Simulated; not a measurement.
# C14H10 (ant): levels of theory

Aim: for C14H10 (ant), compare levels of theory; the runs are relaxing the atoms and single point.

Computed with an electronic-structure code (DFT custom functional, Gaussian basis def2-SVP, and further levels as typed in the inputs, unless a step's input says otherwise).

**Experimental background.**

Anthracene is a planar, closed-shell aromatic molecule of three benzene rings fused in a line, with four adjacent hydrogens on each outer ring and two isolated ones on the middle ring.

The out-of-plane bends reflect this division. In a jet-cooled argon molecular beam, IR-UV ion dip spectroscopy puts the bend of the outer quartets at $724.8\ \mathrm{cm^{-1}}$ and that of the solo hydrogens at $877.6\ \mathrm{cm^{-1}}$ [3]. Further bands lie at $956.3$ (very weak), $1149.0$ and $1313.1\ \mathrm{cm^{-1}}$ [3].

In the CH-stretch region, IR-UV ion depletion of cold, mass-selected molecules resolves a feature that earlier cavity ring-down work had reported as a single band into a pair, one component at $3030.0\ \mathrm{cm^{-1}}$ and the other at $3033.7\ \mathrm{cm^{-1}}$ [2]. Anharmonicity is decisive here: harmonic CH stretches come out some 4% higher than observed fundamentals.

The $\pi$ system governs the near-ultraviolet absorption. The $S_1 \leftarrow S_0$ transition has its 0-0 band at $27697.0\ \mathrm{cm^{-1}}$ in the cold beam, the excitation frequency used for two-colour resonant ionization and located by a short scan [2]. In a neon matrix at 6 K the same origin is found in absorption at $3634 \pm 3$ Å, followed by a vibronic progression to shorter wavelength [1]. The matrix value is lower in energy by about 0.02 eV, a redshift attributable to the neon host, so the beam value is the better reference for the free molecule. The broad, multiply peaked $\beta$ band reaches its maximum at $2374 \pm 3$ Å in the same matrix [1].

Sources

[1] "On the relevance of polyynyl-substituted PAHs to astrophysics" (2012, arXiv:1204.0887)
[2] "High-resolution IR absorption spectroscopy of polycyclic aromatic hydrocarbons: the realm of anharmonicity" (2015, arXiv:1510.04948)
[3] "Anharmonicity in the mid-infrared spectra of polycyclic aromatic hydrocarbons: Molecular beam spectroscopy and calculations" (2019, arXiv:1907.09351)

The runs below aren't set against these values.

### Step 1. Starting point

Bond lengths (14 of 26 bonds, heavy atoms first): C1–C2 1.399 Å, C2–C3 1.382 Å, C3–C4 1.402 Å, C4–C5 1.380 Å, C5–C6 1.409 Å, C6–C7 1.395 Å, C7–C8 1.415 Å, C8–C9 1.370 Å, C9–C10 1.405 Å, C6–C11 1.433 Å, C10–C11 1.396 Å, C11–C12 1.386 Å, C4–C13 1.412 Å, C12–C13 1.413 Å. Angles (14 of 42 angles, heavy atoms first): C1–C2–C3 121.9°, C2–C1–C14 117.3°, C2–C3–C4 120.8°, C3–C4–C5 122.8°, C3–C4–C13 119.0°, C5–C4–C13 118.2°, C4–C5–C6 123.0°, C5–C6–C7 121.6°, C5–C6–C11 118.3°, C7–C6–C11 120.1°, C6–C7–C8 120.1°, C7–C8–C9 120.4°, C8–C9–C10 119.7°, C9–C10–C11 122.0°.

As a file:

```xyz
24

C     3.7202    0.2786   -0.3113
C     3.5705   -0.9178    0.3974
C     2.3270   -1.4110    0.7430
C     1.1582   -0.7236    0.3854
C    -0.1045   -1.1738    0.7146
C    -1.2818   -0.5014    0.3314
C    -2.5445   -0.9867    0.6722
C    -3.7043   -0.2594    0.3146
C    -3.5993    0.9079   -0.3947
C    -2.3294    1.3970   -0.7458
C    -1.1555    0.7302   -0.3890
C     0.1071    1.1828   -0.7383
C     1.2685    0.4858   -0.3357
C     2.5530    0.9594   -0.6776
H     4.6798    0.6401   -0.5860
H     4.4757   -1.4716    0.6919
H     2.2373   -2.3388    1.3113
H    -0.1934   -2.1100    1.2832
H    -2.6485   -1.9146    1.2497
H    -4.7020   -0.6635    0.5609
H    -4.4711    1.4762   -0.6935
H    -2.2421    2.3293   -1.2997
H     0.2034    2.1105   -1.2677
H     2.6827    1.8932   -1.2323
```

### Step 2. Relaxing the atoms: C14H10 (ant), charge +2

File input.yaml:

```yaml
crystal:
  periodic: [false, false, false]
  atoms:
    - { symbol: C, position_ang: [3.72017628, 0.2786151, -0.31127503] }
    - { symbol: C, position_ang: [3.57046507, -0.91779388, 0.39743241] }
    - { symbol: C, position_ang: [2.32695259, -1.41099001, 0.74304182] }
    - { symbol: C, position_ang: [1.15816782, -0.72362865, 0.38544622] }
    - { symbol: C, position_ang: [-0.10452682, -1.17375427, 0.71464034] }
    - { symbol: C, position_ang: [-1.28181677, -0.5014436, 0.33144523] }
    - { symbol: C, position_ang: [-2.54451633, -0.98669068, 0.67219953] }
    - { symbol: C, position_ang: [-3.7043465, -0.25938852, 0.31458716] }
    - { symbol: C, position_ang: [-3.59933785, 0.90789007, -0.39472755] }
    - { symbol: C, position_ang: [-2.32938513, 1.39704164, -0.74577031] }
    - { symbol: C, position_ang: [-1.15548944, 0.73024111, -0.38904123] }
    - { symbol: C, position_ang: [0.10708583, 1.18281234, -0.73833083] }
    - { symbol: C, position_ang: [1.26853208, 0.48575124, -0.33567022] }
    - { symbol: C, position_ang: [2.55302086, 0.95944715, -0.67758325] }
    - { symbol: H, position_ang: [4.67983729, 0.64005859, -0.5859865] }
    - { symbol: H, position_ang: [4.47569406, -1.47163882, 0.69186714] }
    - { symbol: H, position_ang: [2.23732742, -2.33875762, 1.31132183] }
    - { symbol: H, position_ang: [-0.19335202, -2.11002813, 1.28324391] }
    - { symbol: H, position_ang: [-2.64845457, -1.91461301, 1.24971833] }
    - { symbol: H, position_ang: [-4.7020089, -0.66351885, 0.56087528] }
    - { symbol: H, position_ang: [-4.47109852, 1.47623738, -0.69354415] }
    - { symbol: H, position_ang: [-2.24206355, 2.32932272, -1.29968383] }
    - { symbol: H, position_ang: [0.20341946, 2.11046805, -1.26766053] }
    - { symbol: H, position_ang: [2.68271978, 1.89318069, -1.23226662] }
total_charge: 2
basis:
  gaussian: { orbitals: def2-SVP }
hamiltonian:
  xc: { name: B3LYP }
relax:
  f_tol: 0.015
  max_steps: 80
output:
  orbitals: {}
```

Command:

```
$ dft run input.yaml --threads 4 --pin off --max-ram 10240MiB --backend cpu --events-out ev --progress --plain --runs-dir out
```

The log of the run, shortened:

```text
Warning: RAYON_NUM_THREADS=4 ignored (pool sized by the plan → 4); use --threads N
[...]
Functional definition: B3LYP
[...]
2901 factors; integrals over basis functions are off by at most 3.1e-4 eV
[...]
mean field -14651.94699091 eV, -538.4491204695 hartree, gradient 3.9e-5 eV, S^2 0.000000; 0 other end points of the search recorded, 0 dependent functions left out
[...]
reference -14651.94734667 eV, -538.4491335436 hartree; 46, 46 occupied and 200, 200 virtual orbitals, 2901 factors
relax step   1: F+E_penalty+E_count = -14651.94699091 eV  Δ(F+E_penalty+E_count) = +0.000e0 eV  max|allowed force component| = 1.969e0 eV/Å  Δτ_max = 0.0000 Å  (35 SCF iters, accepted)
[...]
relax step   3: F+E_penalty+E_count = -14652.16941080 eV  Δ(F+E_penalty+E_count) = -3.750e-2 eV  max|allowed force component| = 4.801e-2 eV/Å  Δτ_max = 0.0255 Å  (40 SCF iters, accepted)
[...]
relax step   4: F+E_penalty+E_count = -14652.16973451 eV  Δ(F+E_penalty+E_count) = -3.237e-4 eV  max|allowed force component| = 5.692e-3 eV/Å  Δτ_max = 0.0076 Å  (31 SCF iters, accepted)
2901 factors; integrals over basis functions are off by at most 3.1e-4 eV
mean field -14652.16973451 eV, -538.4573061457 hartree, gradient 2.4e-5 eV, S^2 0.000000; 1 other end points of the search recorded, 0 dependent functions left out
[...]
reference -14652.17009229 eV, -538.4573192940 hartree; 46, 46 occupied and 200, 200 virtual orbitals, 2901 factors
[...]
Atom 8 at    -3.617052     0.918023    -0.407913 Å, force    -0.002309    -0.003729     0.001450 eV/Å
Atom 9 at    -2.338358     1.420725    -0.757513 Å, force     0.001313     0.000413    -0.000282 eV/Å
Atom 10 at    -1.172123     0.723699    -0.385895 Å, force    -0.000034    -0.005419     0.003220 eV/Å
Atom 11 at     0.117540     1.204800    -0.723862 Å, force    -0.000592     0.000746    -0.001614 eV/Å
Atom 12 at     1.292458     0.504023    -0.353233 Å, force     0.000124    -0.005692     0.002552 eV/Å
Atom 13 at     2.572889     0.983081    -0.692302 Å, force    -0.001555     0.000153    -0.000281 eV/Å
Atom 14 at     4.719409     0.647528    -0.583169 Å, force     0.000341     0.000856     0.000561 eV/Å
Atom 15 at     4.513087    -1.481314     0.696354 Å, force    -0.000987    -0.000293     0.000523 eV/Å
Atom 16 at     2.263037    -2.363639     1.317615 Å, force     0.000536    -0.000350     0.000764 eV/Å
Atom 17 at    -0.207464    -2.144243     1.290353 Å, force    -0.000566    -0.000801    -0.001545 eV/Å
Atom 18 at    -2.677835    -1.922100     1.254084 Å, force    -0.000990     0.000145     0.000060 eV/Å
Atom 19 at    -4.719318    -0.657355     0.576045 Å, force     0.000724    -0.000024     0.000695 eV/Å
Atom 20 at    -4.512506     1.471031    -0.704485 Å, force     0.000377     0.000098     0.000574 eV/Å
Atom 21 at    -2.262113     2.356132    -1.320018 Å, force    -0.000570     0.000823     0.000810 eV/Å
Atom 22 at     0.208504     2.140775    -1.285586 Å, force    -0.000498    -0.000389    -0.000808 eV/Å
Atom 23 at     2.678065     1.916527    -1.253378 Å, force     0.001063     0.000265    -0.000391 eV/Å
Dipole moment:    -0.000016    -0.000499    -0.000822 e Å
```

It took 65 s on 4 threads of Arm Neoverse V1, shared host; peak memory 1.3 GiB.

Relaxation path:

```csv
step,E - E(step 1) (eV),largest force component (eV/Å)
1,0.0000,1.9693
2,-0.1849,0.7486
3,-0.2224,0.0480
4,-0.2227,0.0057
```

Step 1 is the start.

Before: Bond lengths (14 of 26 bonds, heavy atoms first): C1–C2 1.399 Å, C2–C3 1.382 Å, C3–C4 1.402 Å, C4–C5 1.380 Å, C5–C6 1.409 Å, C6–C7 1.395 Å, C7–C8 1.415 Å, C8–C9 1.370 Å, C9–C10 1.405 Å, C6–C11 1.433 Å, C10–C11 1.396 Å, C11–C12 1.386 Å, C4–C13 1.412 Å, C12–C13 1.413 Å. Angles (14 of 42 angles, heavy atoms first): C1–C2–C3 121.9°, C2–C1–C14 117.3°, C2–C3–C4 120.8°, C3–C4–C5 122.8°, C3–C4–C13 119.0°, C5–C4–C13 118.2°, C4–C5–C6 123.0°, C5–C6–C7 121.6°, C5–C6–C11 118.3°, C7–C6–C11 120.1°, C6–C7–C8 120.1°, C7–C8–C9 120.4°, C8–C9–C10 119.7°, C9–C10–C11 122.0°.

After: Bond lengths (14 of 26 bonds, heavy atoms first): C1–C2 1.392 Å, C2–C3 1.418 Å, C3–C4 1.409 Å, C4–C5 1.417 Å, C5–C6 1.417 Å, C6–C7 1.409 Å, C7–C8 1.418 Å, C8–C9 1.392 Å, C9–C10 1.418 Å, C6–C11 1.443 Å, C10–C11 1.409 Å, C11–C12 1.417 Å, C4–C13 1.443 Å, C12–C13 1.417 Å. Angles (14 of 42 angles, heavy atoms first): C1–C2–C3 120.3°, C2–C1–C14 120.3°, C2–C3–C4 120.4°, C3–C4–C5 121.5°, C3–C4–C13 119.3°, C5–C4–C13 119.2°, C4–C5–C6 121.6°, C5–C6–C7 121.5°, C5–C6–C11 119.2°, C7–C6–C11 119.3°, C6–C7–C8 120.4°, C7–C8–C9 120.3°, C8–C9–C10 120.3°, C9–C10–C11 120.4°.

[end of part 1 of 2]
